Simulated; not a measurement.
# ZnSe: vibrations at Γ and dielectric response

Aim: the dielectric constants and Born charges of the known phase of ZnSe (F-43m) with 2 atoms a cell, and its zone-centre vibrations.

Program: an electronic-structure code. Linear response, PAW datasets, plane waves. Spin-unpolarised throughout; all numbers are computed.

## (1) The structure to begin with

The cell was relaxed beforehand with PBEsol.

Space group F-43m (No. 216), cubic; conventional cell a = 5.634 Å, 22.35 Å³ an atom. Zn has 4 Se at 2.44 Å; Se has 4 Zn at 2.44 Å.

As a file:

```cif
data_structure
_symmetry_space_group_name_H-M 'F-43m'
_symmetry_Int_Tables_number 216
_cell_length_a 5.6336
_cell_length_b 5.6336
_cell_length_c 5.6336
_cell_angle_alpha 90.000
_cell_angle_beta 90.000
_cell_angle_gamma 90.000
_cell_volume 178.79
loop_
_atom_site_label
_atom_site_type_symbol
_atom_site_symmetry_multiplicity
_atom_site_Wyckoff_symbol
_atom_site_fract_x
_atom_site_fract_y
_atom_site_fract_z
_atom_site_occupancy
Zn1 Zn 4 a 0.00000 0.00000 0.00000 1
Se1 Se 4 d 0.25000 0.25000 0.75000 1
```

## (2) Phonons at Γ with PBEsol

input.yaml reads:

```yaml
crystal:
  lattice:
    - [0.0, 2.816792667, 2.816792667]
    - [2.816792667, 0.0, 2.816792667]
    - [2.816792667, 2.816792667, 0.0]
  atoms:
    - { symbol: Zn, position: [0.0, 0.0, 0.0] }
    - { symbol: Se, position: [0.25, 0.25, 0.25] }
kpoints:
  mp_grid: { grid: [6, 6, 6] }
hamiltonian:
  xc: pbesol
scf:
  occupations: { method: fixed }
phonons:
  method: dfpt
  dielectric: true
  qpoints: [[0, 0, 0]]
  rigid_motions: translations
```

Command:

```console
dft run input.yaml --threads 2 --pin off --max-ram 4608MiB --backend cpu --events-out ev --progress --plain --runs-dir out
```

The log of the run:

```text
Warning: RAYON_NUM_THREADS=2 ignored (pool sized by the plan → 2); use --threads N
Engine: dft, x86_64-unknown-linux-gnu
Pseudopotentials: kind: paw
Pseudopotential: Zn, paw, valence charge 12, recommended cutoff 420 eV (normal), Zn.paw
Pseudopotential: Se, paw, valence charge 16, recommended cutoff 420 eV (normal), Se.paw
Functional definition: PBEsol
  exchange = pbesol_x
  correlation = pbesol_c
Crystal: 2 atoms, lattice volume = 44.699 Å³
Basis set: ecut = 420 eV, 893 PW (Γ), exchange–correlation on 54×54×54 points (8 copies of the dense FFT grid, shifted against one another)
Bands: 18, of which v1, the nominal top of the filled ones, is band 14 counted from 1 (13 counted from 0)
Symmetry: 24 space group operations
k-points: 46 of 216 (irreducible under 4 space group operations, time reversal used)
Non-local potential: Zn, projectors of the file, l = 0: 2, l = 1: 2, l = 2: 3, l = 3: 1
Non-local potential: Se, projectors of the file, l = 0: 2, l = 1: 2, l = 2: 3, l = 3: 1
PAW form: soft (Blöchl's): semilocal exchange-correlation on the pseudo side does not see the compensation charge
PAW frozen core: Zn, regenerated for the run's functional, and the local potential with it (the file was generated under x = pbe(κ = 0.804, μ = 0.2195149727645171), c = pbe(β = 0.06672455060314922))
PAW frozen core: Se, regenerated for the run's functional, and the local potential with it (the file was generated under x = pbe(κ = 0.804, μ = 0.2195149727645171), c = pbe(β = 0.06672455060314922))
PAW one-centre angular grid: Zn, 590 points (default); XC on 64 Gauss nodes
PAW one-centre angular grid: Se, 590 points (default); XC on 64 Gauss nodes
Initial density: superposition of atomic densities (neutral atoms: chi_scale 0, normalization atom), corrected by the library's trained network
Initial wavefunctions: pseudopotential atomic-orbital guess
Functional: x = pbesol(κ = 0.804, μ = 0.12345679012345678), c = pbesol(β = 0.046)
SCF iter   1: F=—  HF=-8706.450919 eV  |F-HF|=—  |Δ(HF+E_count)|=         —  Δρ=3.79e-3  dr2=6.07e-3  ethr=1.77e-3  ⟨swp⟩=4.9  Hψ=3810  notcnv=0  defer=80
preconditioner: auto → none  [insulator: Δε(μ)=1.209 eV  Ē_g=11.903 eV  n_scr=14 (ndim 8)  ℏωp=23.6 eV  f_vac=0.112  ε∞_Penn≈4.9]
SCF iter   2: F=—  HF=-8706.448756 eV  |F-HF|=—  |Δ(HF+E_count)|=   2.16e-3  Δρ=9.85e-4  dr2=2.65e-4  ethr=2.17e-5  ⟨swp⟩=2.0  Hψ=1688  notcnv=0  defer=86
SCF iter   3: F=—  HF=-8706.448695 eV  |F-HF|=—  |Δ(HF+E_count)|=   6.09e-5  Δρ=7.85e-4  dr2=1.57e-4  ethr=9.47e-7  ⟨swp⟩=2.0  Hψ=1296  notcnv=0  defer=86
SCF iter   4: F=—  HF=-8706.448675 eV  |F-HF|=—  |Δ(HF+E_count)|=   1.96e-5  Δρ=2.86e-4  dr2=2.26e-5  ethr=5.60e-7  ⟨swp⟩=2.0  Hψ=1058  notcnv=0  defer=6
SCF iter   5: F=—  HF=-8706.448681 eV  |F-HF|=—  |Δ(HF+E_count)|=   5.42e-6  Δρ=7.11e-5  dr2=1.38e-6  ethr=8.08e-8  ⟨swp⟩=2.9  Hψ=1278  notcnv=0
SCF iter   6: F=—  HF=-8706.448681 eV  |F-HF|=—  |Δ(HF+E_count)|=   8.08e-7  Δρ=9.16e-6  dr2=2.82e-8  ethr=4.94e-9  ⟨swp⟩=3.0  Hψ=1432  notcnv=0
SCF iter   7: F=—  HF=-8706.448681 eV  |F-HF|=—  |Δ(HF+E_count)|=   2.49e-8  Δρ=9.72e-7  dr2=5.49e-10  ethr=1.01e-10  ⟨swp⟩=2.0  Hψ=1457  notcnv=0
SCF iter   8: F=-8706.448681 eV  HF=-8706.448681 eV  |F-HF|=5.46e-12  |Δ(HF+E_count)|=  8.91e-10  Δρ=1.63e-7  dr2=7.27e-12  ethr=1.00e-12  ⟨swp⟩=7.3  Hψ=4902  notcnv=0
SCF 1 converged in 8 iterations: F = -8706.448681 eV  dr2 = 7.27e-12
NSCF: frozen V_eff on 2 k-points
DFPT response loops at Γ: preconditioner auto → none (the input reference at scf.mixing.eps_inf says where Resta's filter doesn't serve); β = 0.50; Broyden in place of MSR1
── the response to a field inside a basis, on 8×8×8 k-points: an SCF that follows is theirs, and a resumed run solves both again ──
Bands: 15, of which v1, the nominal top of the filled ones, is band 14 counted from 1 (13 counted from 0)
k-points: 60
Initial density: handed on by an earlier stage of this run
Initial wavefunctions: pseudopotential atomic-orbital guess (no wavefunctions were taken with the density)
Eigensolver: Dense (60 Hₖ)
SCF iter   1: F=—  HF=-8706.453628 eV  |F-HF|=—  |Δ(HF+E_count)|=         —  Δρ=2.29e-4  dr2=3.43e-5  ethr=1.00e-1
preconditioner: auto → none  [insulator: Δε(μ)=1.330 eV  Ē_g=9.518 eV  n_scr=14 (ndim 8)  ℏωp=23.6 eV  f_vac=0.103  ε∞_Penn≈7.1]
SCF iter   2: F=—  HF=-8706.453615 eV  |F-HF|=—  |Δ(HF+E_count)|=   1.31e-5  Δρ=1.47e-4  dr2=4.91e-6  ethr=1.22e-7
SCF iter   3: F=—  HF=-8706.453616 eV  |F-HF|=—  |Δ(HF+E_count)|=   2.83e-7  Δρ=3.08e-5  dr2=3.32e-7  ethr=1.75e-8
SCF iter   4: F=—  HF=-8706.453616 eV  |F-HF|=—  |Δ(HF+E_count)|=   1.59e-7  Δρ=3.85e-5  dr2=4.15e-7  ethr=1.18e-9
SCF iter   5: F=-8706.453616 eV  HF=-8706.453616 eV  |F-HF|=9.20e-10  |Δ(HF+E_count)|=   1.47e-7  Δρ=3.16e-6  dr2=4.11e-9  ethr=1.18e-9
SCF 1 converged in 5 iterations: F = -8706.453616 eV  dr2 = 4.11e-9
DFPT response loops at Γ: mixed as the last ones told, above
WARN: field response: ε∞ stands inside a basis, on 8×8×8 points; the force constants stand on the 6×6×6 k-mesh, whose period is 9.89 times the interband length at k = (0.0000, 0.0000, 0.0000), direct gap 1.237 eV, under 14: take them and everything formed from them as unconverged, and compare with a denser kpoints.mp_grid
SCF converged after 8 iterations
Free energy (F): -8706.448681 eV
Harris-Foulkes:  -8706.448681 eV  (|F-HF|=5.46e-12)
Internal energy: -8706.448681 eV  (E = F + TS)
E sigma→0 (E₀):  -8706.448681 eV
Fermi energy:    6.900550 eV
--- Per-component energies (eV) ---
  E_band       = -380.466386
  E_kinetic    = 250.451558
  E_local      = -4367.589390  (includes V_loc(G=0)·N_el)
  E_nonlocal   = 22.608485
  E_hartree    = 2021.571444
  E_xc         = -239.171221
  E_vxc        = -150.836943  (∫ρ·V_xc dr)
  E_paw        = -3658.752982  (= ΣΔE_a)
  E_vpaw       = -178.241883  (= ΣTr[D̂ρ^β])
  E_aug_tail   = -0.000928  (compensation charges beyond the density's cutoff)
  E_ewald      = -2737.371453
  E_core_change = 1.805805  (= ΣΔE_core)
  E_smearing   = -0.000000  (= −TS)
  E_closure    = -0.000000  (closes the sum)
  Σ components = -8706.448681   (vs F -8706.448681, Δ=0.00e0)
--- Band table (eV; the first three rows and the last of 46) ---
  k-point 0: bands = ["-40.0443", "-40.0443", "-40.0443", "-40.0395", "-40.0395", "-6.5051", "0.2738", "0.2738", "0.2738", "0.6617", "0.6617", "6.9006", "6.9006", "6.9006", "8.1373", "12.6368", "12.6368", "12.6368"]
  k-point 1: bands = ["-40.0443", "-40.0443", "-40.0443", "-40.0395", "-40.0395", "-6.3230", "0.2865", "0.3016", "0.3016", "0.6598", "0.6598", "4.9383", "6.6368", "6.6368", "9.4192", "12.7031", "13.0504", "13.0504"]
  k-point 2: bands = ["-40.0443", "-40.0442", "-40.0442", "-40.0394", "-40.0394", "-5.9125", "0.3482", "0.3482", "0.4365", "0.6683", "0.6683", "2.7341", "6.1930", "6.1930", "9.5211", "13.3154", "13.3154", "14.4118"]
  k-point 45: bands = ["-40.0442", "-40.0441", "-40.0440", "-40.0395", "-40.0394", "-5.4657", "0.3866", "0.4481", "0.6224", "0.6536", "0.9150", "2.0271", "3.9516", "4.9409", "11.6689", "12.3417", "13.9963", "15.7972"]
--- Phonons (Γ-DFPT): 2 representative perturbations + reference, on 46 of 216 k-points (Σ response iterations 7) ---
  k mesh reduced under 4 symmetry operations, with k and −k counted as one. Each operation leaves every solved perturbation unchanged. A smaller set is not considered because the run solves the response to a homogeneous field
  ASR residual: 9.411e-5 → 0.000e0 eV/Å²; symmetrization residual: 8.305e-7 eV/Å²
  ASR residual per site (eV/Å²): 9.41e-5 4.94e-6
  Γ frequencies (cm⁻¹): 0.00 0.00 0.00 208.78 208.78 208.78
  ε∞ (high-frequency dielectric tensor):
        7.436020    -0.000000    -0.000000
       -0.000000     7.436020     0.000000
       -0.000000     0.000000     7.436020
  ε⁰ (static dielectric tensor: ions relaxed, cell fixed):
       10.313561    -0.000000     0.000000
       -0.000000    10.313561     0.000000
        0.000000     0.000000    10.313561
  ε⁰ − ε∞ (ionic part):
        2.877541    -0.000000     0.000000
       -0.000000     2.877541     0.000000
        0.000000     0.000000     2.877541
  softest optical mode at Γ: 208.78 cm⁻¹; the repairs (sum rule, projections) moved no ω² at Γ by more than (0.64 cm⁻¹)²
  Born effective charges Z* (e; rows j = field, columns β = displacement):
    site 0:
         2.01877    0.00000   -0.00000
        -0.00000    2.01877    0.00000
         0.00000    0.00000    2.01877
    site 1:
        -2.01877   -0.00000    0.00000
         0.00000   -2.01877   -0.00000
        -0.00000   -0.00000   -2.01877
  Z* charge neutrality: 1.787e-4 e pre-enforcement
  solved inside a basis spanned on kpoints, on 8×8×8 k-points transformed towards the longest dipole: ε∞ is read to err by 2.0e-2, Z* by 1.7e-2 e (field_mesh: kpoints solves on kpoints); Z* is corrected for what the basis lacks
  optical modes at Γ without the LO–TO term, one row a degenerate level:
      ω (cm⁻¹)  modes    IR ((D/Å)²/amu)
        208.78      3             7.8861
  optical modes at Γ + LO–TO along q̂ = [1.0000, 0.0000, 0.0000]:
      ω (cm⁻¹)  modes    IR ((D/Å)²/amu)
        208.78      2             5.2574
        245.88      1             2.6287
  optical modes at Γ + LO–TO along q̂ = [0.0000, 1.0000, 0.0000]:
      ω (cm⁻¹)  modes    IR ((D/Å)²/amu)
        208.78      2             5.2574
        245.88      1             2.6287
  optical modes at Γ + LO–TO along q̂ = [0.0000, 0.0000, 1.0000]:
      ω (cm⁻¹)  modes    IR ((D/Å)²/amu)
        208.78      2             5.2574
        245.88      1             2.6287
--- Phonons (arbitrary-q DFPT): 1 explicit q-point ---
  q = [0, 0, 0] (of the zone-centre solve; hermiticity 2.90e-7, symmetrization 6.35e-13): -0.00 -0.00 0.00 208.78 208.78 208.78
  sum rule: each row above includes the acoustic sum rule's correction from the zone centre's row sums; it moved no ω² by more than (0.63 cm⁻¹)²
```

Wall time 14 s (2 threads of Intel Xeon 6975P-C (Granite Rapids), shared host); peak memory 0.65 GiB.

The clamped-ion dielectric constant is 7.44. Mean Born charges: Zn +2.02, Se -2.02 e.

The program warns that the k mesh is too coarse for part of the response (see the log: field response or force constants), so values formed from that part, frequencies included, are not converged.

Optical modes without the LO–TO term:

| frequency (cm⁻¹) | modes | IR strength ((D/Å)²/amu) | IR active |
| --- | --- | --- | --- |
| 209 | 3 | 7.89 | yes |

```json
{"IR line (cm⁻¹)": "209", "relative intensity": "100"}
```

## (3) Dielectric tensor and Born charges, r2SCAN

This run takes the cell relaxed with r2SCAN (a = 5.665 Å).

input.yaml reads:

```yaml
crystal:
  lattice:
    - [0.0, 2.832424676, 2.832424676]
    - [2.832424676, 0.0, 2.832424676]
    - [2.832424676, 2.832424676, 0.0]
  atoms:
    - { symbol: Zn, position: [0.0, 0.0, 0.0] }
    - { symbol: Se, position: [0.25, 0.25, 0.25] }
kpoints:
  mp_grid: { grid: [6, 6, 6] }
hamiltonian:
  xc: r2scan
scf:
  occupations: { method: fixed }
dielectric: {}
```

Command:

```console
dft run input.yaml --threads 2 --pin off --max-ram 4608MiB --backend cpu --events-out ev --progress --plain --runs-dir out
```

The log of the run:

```text
Warning: RAYON_NUM_THREADS=2 ignored (pool sized by the plan → 2); use --threads N
Engine: dft, x86_64-unknown-linux-gnu
Pseudopotentials: kind: paw
Pseudopotential: Zn, paw, valence charge 12, recommended cutoff 500 eV (meta_gga), Zn.paw
Pseudopotential: Se, paw, valence charge 16, recommended cutoff 500 eV (meta_gga), Se.paw
Functional definition: r2SCAN
  parameter k0 = 0.174
  parameter k1 = 0.065
  parameter a1 = 4.9479
  exchange = r2scan_x(k0 = k0, k1 = k1, a1 = a1)
  correlation = r2scan_c
Crystal: 2 atoms, lattice volume = 45.447 Å³
Basis set: ecut = 500 eV, 1139 PW (Γ), exchange–correlation on 120×120×120 points (64 copies of the dense FFT grid, shifted against one another)
Bands: 18, of which v1, the nominal top of the filled ones, is band 14 counted from 1 (13 counted from 0)
Symmetry: 24 space group operations
k-points: 46 of 216 (irreducible under 4 space group operations, time reversal used)
Non-local potential: Zn, projectors of the file, l = 0: 2, l = 1: 2, l = 2: 3, l = 3: 1
Non-local potential: Se, projectors of the file, l = 0: 2, l = 1: 2, l = 2: 3, l = 3: 1
PAW form: soft (Blöchl's): semilocal exchange-correlation on the pseudo side does not see the compensation charge
PAW frozen core: Zn, regenerated for the run's functional (the file was generated under x = pbe(κ = 0.804, μ = 0.2195149727645171), c = pbe(β = 0.06672455060314922))
PAW frozen core: Se, regenerated for the run's functional (the file was generated under x = pbe(κ = 0.804, μ = 0.2195149727645171), c = pbe(β = 0.06672455060314922))
PAW one-centre angular grid: Zn, 590 points (default); XC on 261 of its mesh's 2673 points in the sphere
PAW one-centre angular grid: Se, 590 points (default); XC on 160 Gauss nodes
Initial density: superposition of atomic densities (neutral atoms: chi_scale 0, normalization atom), corrected by the library's trained network
Initial wavefunctions: pseudopotential atomic-orbital guess
Functional: x = r2scan, c = r2scan; τ floored in thin density (d = 2e-4 eV/Å³)
SCF iter   1: F=—  HF=-8805.498099 eV  |F-HF|=—  |Δ(HF+E_count)|=         —  Δρ=1.41e-2  dr2=4.19e-2  dr2_τ=5.72e-3  ethr=1.77e-3  ⟨swp⟩=4.9  Hψ=3795  notcnv=0  defer=82
preconditioner: auto → none  [insulator: Δε(μ)=1.864 eV  Ē_g=12.741 eV  n_scr=14 (ndim 8)  ℏωp=23.4 eV  f_vac=0.116  ε∞_Penn≈4.4]
SCF iter   2: F=—  HF=-8805.497969 eV  |F-HF|=—  |Δ(HF+E_count)|=   1.30e-4  Δρ=3.19e-3  dr2=5.37e-3  dr2_τ=1.93e-4  ethr=1.49e-4  ⟨swp⟩=2.2  Hψ=1669  notcnv=0  defer=86
SCF iter   3: F=—  HF=-8805.494475 eV  |F-HF|=—  |Δ(HF+E_count)|=   3.49e-3  Δρ=2.72e-3  dr2=1.41e-3  dr2_τ=1.21e-5  ethr=1.92e-5  ⟨swp⟩=2.3  Hψ=1306  notcnv=0  defer=86
SCF iter   4: F=—  HF=-8805.494657 eV  |F-HF|=—  |Δ(HF+E_count)|=   1.82e-4  Δρ=5.57e-4  dr2=8.35e-5  dr2_τ=3.96e-6  ethr=5.02e-6  ⟨swp⟩=3.0  Hψ=1659  notcnv=0  defer=86
SCF iter   5: F=—  HF=-8805.494648 eV  |F-HF|=—  |Δ(HF+E_count)|=   9.13e-6  Δρ=4.07e-5  dr2=4.85e-7  dr2_τ=1.74e-8  ethr=2.98e-7  ⟨swp⟩=2.0  Hψ=1570  notcnv=0  defer=82
SCF iter   6: F=—  HF=-8805.494646 eV  |F-HF|=—  |Δ(HF+E_count)|=   1.32e-6  Δρ=3.49e-5  dr2=4.42e-7  dr2_τ=5.04e-9  ethr=1.73e-9  ⟨swp⟩=2.0  Hψ=1472  notcnv=0
SCF iter   7: F=—  HF=-8805.494646 eV  |F-HF|=—  |Δ(HF+E_count)|=   3.37e-8  Δρ=9.49e-6  dr2=2.97e-8  dr2_τ=1.08e-10  ethr=1.58e-9  ⟨swp⟩=2.0  Hψ=975  notcnv=0
SCF iter   8: F=—  HF=-8805.494646 eV  |F-HF|=—  |Δ(HF+E_count)|=   2.20e-9  Δρ=1.34e-6  dr2=5.22e-10  dr2_τ=3.68e-12  ethr=1.06e-10  ⟨swp⟩=2.0  Hψ=1242  notcnv=0
SCF iter   9: F=-8805.494646 eV  HF=-8805.494646 eV  |F-HF|=0.00e0  |Δ(HF+E_count)|=  1.27e-10  Δρ=9.82e-8  dr2=3.54e-12  dr2_τ=1.91e-14  ethr=1.00e-12  ⟨swp⟩=4.8  Hψ=2902  notcnv=0
SCF 1 converged in 9 iterations: F = -8805.494646 eV  dr2 = 3.54e-12
NSCF: frozen V_eff on 2 k-points
DFPT response loops at Γ: preconditioner auto → none (the input reference at scf.mixing.eps_inf says where Resta's filter doesn't serve); β = 0.50; Broyden in place of MSR1
── the response to a field inside a basis, on 6×6×6 k-points: an SCF that follows is theirs, and a resumed run solves both again ──
Bands: 15, of which v1, the nominal top of the filled ones, is band 14 counted from 1 (13 counted from 0)
k-points: 28 of 216 (irreducible under 6 space group operations, time reversal used)
Initial density: handed on by an earlier stage of this run
Initial wavefunctions: pseudopotential atomic-orbital guess (no wavefunctions were taken with the density)
Eigensolver: Dense (28 Hₖ)
SCF iter   1: F=—  HF=-8805.497596 eV  |F-HF|=—  |Δ(HF+E_count)|=         —  Δρ=1.67e-4  dr2=1.53e-5  dr2_τ=8.69e-7  ethr=1.00e-1
preconditioner: auto → none  [insulator: Δε(μ)=2.486 eV  Ē_g=10.096 eV  n_scr=14 (ndim 8)  ℏωp=23.4 eV  f_vac=0.117  ε∞_Penn≈6.4]
SCF iter   2: F=—  HF=-8805.497599 eV  |F-HF|=—  |Δ(HF+E_count)|=   3.25e-6  Δρ=9.82e-5  dr2=2.11e-6  dr2_τ=1.58e-7  ethr=5.46e-8
SCF iter   3: F=—  HF=-8805.497601 eV  |F-HF|=—  |Δ(HF+E_count)|=   1.69e-6  Δρ=2.77e-5  dr2=2.39e-7  dr2_τ=1.95e-8  ethr=7.55e-9
SCF iter   4: F=-8805.497602 eV  HF=-8805.497602 eV  |F-HF|=9.68e-9  |Δ(HF+E_count)|=   7.56e-7  Δρ=1.71e-5  dr2=5.62e-8  dr2_τ=2.76e-9  ethr=8.55e-10
SCF 1 converged in 4 iterations: F = -8805.497602 eV  dr2 = 5.62e-8
DFPT response loops at Γ: mixed as the last ones told, above
SCF converged after 9 iterations
Free energy (F): -8805.494646 eV
Harris-Foulkes:  -8805.494646 eV  (|F-HF|=0.00e0)
Internal energy: -8805.494646 eV  (E = F + TS)
E sigma→0 (E₀):  -8805.494646 eV
Fermi energy:    6.488510 eV
--- Per-component energies (eV) ---
  E_band       = -399.209099
  E_kinetic    = 249.590279
  E_local      = -4395.787811  (includes V_loc(G=0)·N_el)
  E_nonlocal   = 22.946951
  E_hartree    = 2039.688456
  E_xc         = -222.235997
  E_vxc        = -159.290008  (∫ρ·V_xc dr)
  E_paw        = -3775.484859  (= ΣΔE_a)
  E_vpaw       = -204.120805  (= ΣTr[D̂ρ^β])
  E_aug_tail   = -0.000239  (compensation charges beyond the density's cutoff)
  E_vtau       = 8.075683  (kinetic-family band-sum trace: ∫τ·v_τ [+ j·A + Jᵃ·Aᵃ] dr)
  E_ewald      = -2722.264038
  E_core_change = -1.947389  (= ΣΔE_core)
  E_smearing   = -0.000000  (= −TS)
  E_closure    = 0.000000  (closes the sum)
  Σ components = -8805.494646   (vs F -8805.494646, Δ=0.00e0)
--- Band table (eV; the first three rows and the last of 46) ---
  k-point 0: bands = ["-41.0846", "-41.0846", "-41.0846", "-41.0785", "-41.0785", "-7.2319", "-0.2108", "-0.2108", "-0.2108", "0.1917", "0.1917", "6.4885", "6.4885", "6.4885", "8.3569", "12.8072", "12.8072", "12.8072"]
  k-point 1: bands = ["-41.0845", "-41.0845", "-41.0845", "-41.0785", "-41.0785", "-7.0506", "-0.1906", "-0.1827", "-0.1827", "0.1901", "0.1901", "4.6328", "6.2326", "6.2326", "9.5619", "12.8647", "13.2204", "13.2204"]
  k-point 2: bands = ["-41.0845", "-41.0844", "-41.0844", "-41.0785", "-41.0785", "-6.6437", "-0.1345", "-0.1345", "-0.0239", "0.1983", "0.1983", "2.3966", "5.7954", "5.7954", "9.6882", "13.4736", "13.4736", "14.6018"]
  k-point 45: bands = ["-41.0845", "-41.0844", "-41.0842", "-41.0785", "-41.0784", "-6.2020", "-0.0870", "-0.0303", "0.1536", "0.1848", "0.4381", "1.6974", "3.6061", "4.5740", "11.7530", "12.4739", "14.1745", "16.0425"]
--- Dielectric response (ions clamped): 3 representative field directions + reference, inside a basis on a mesh of 216 k-points (Σ response iterations 15) ---
  ε∞ (high-frequency dielectric tensor):
        6.406239     0.000000    -0.000000
        0.000000     6.406239     0.000000
       -0.000000     0.000000     6.406239
  Born effective charges Z* (e; rows j = field, columns β = displacement):
    site 0:
         2.05421    0.00000   -0.00000
         0.00000    2.05421    0.00000
         0.00000    0.00000    2.05421
    site 1:
        -2.05421   -0.00000    0.00000
        -0.00000   -2.05421   -0.00000
        -0.00000   -0.00000   -2.05421
  Z* charge neutrality: 7.154e-4 e pre-enforcement
  solved inside a basis spanned on kpoints, on 6×6×6 k-points, its susceptibility summed on 12×12×12: ε∞ is read to err by 1.9e-2, Z* by 1.7e-2 e (field_mesh: kpoints solves on kpoints); Z* is corrected for what the basis lacks
```

It took 33 s on 2 threads of Intel Xeon 6975P-C (Granite Rapids), shared host; peak memory 0.88 GiB.

The clamped-ion dielectric constant is 6.41. Mean Born charges: Zn +2.05, Se -2.05 e.

[end of part 1 of 2]
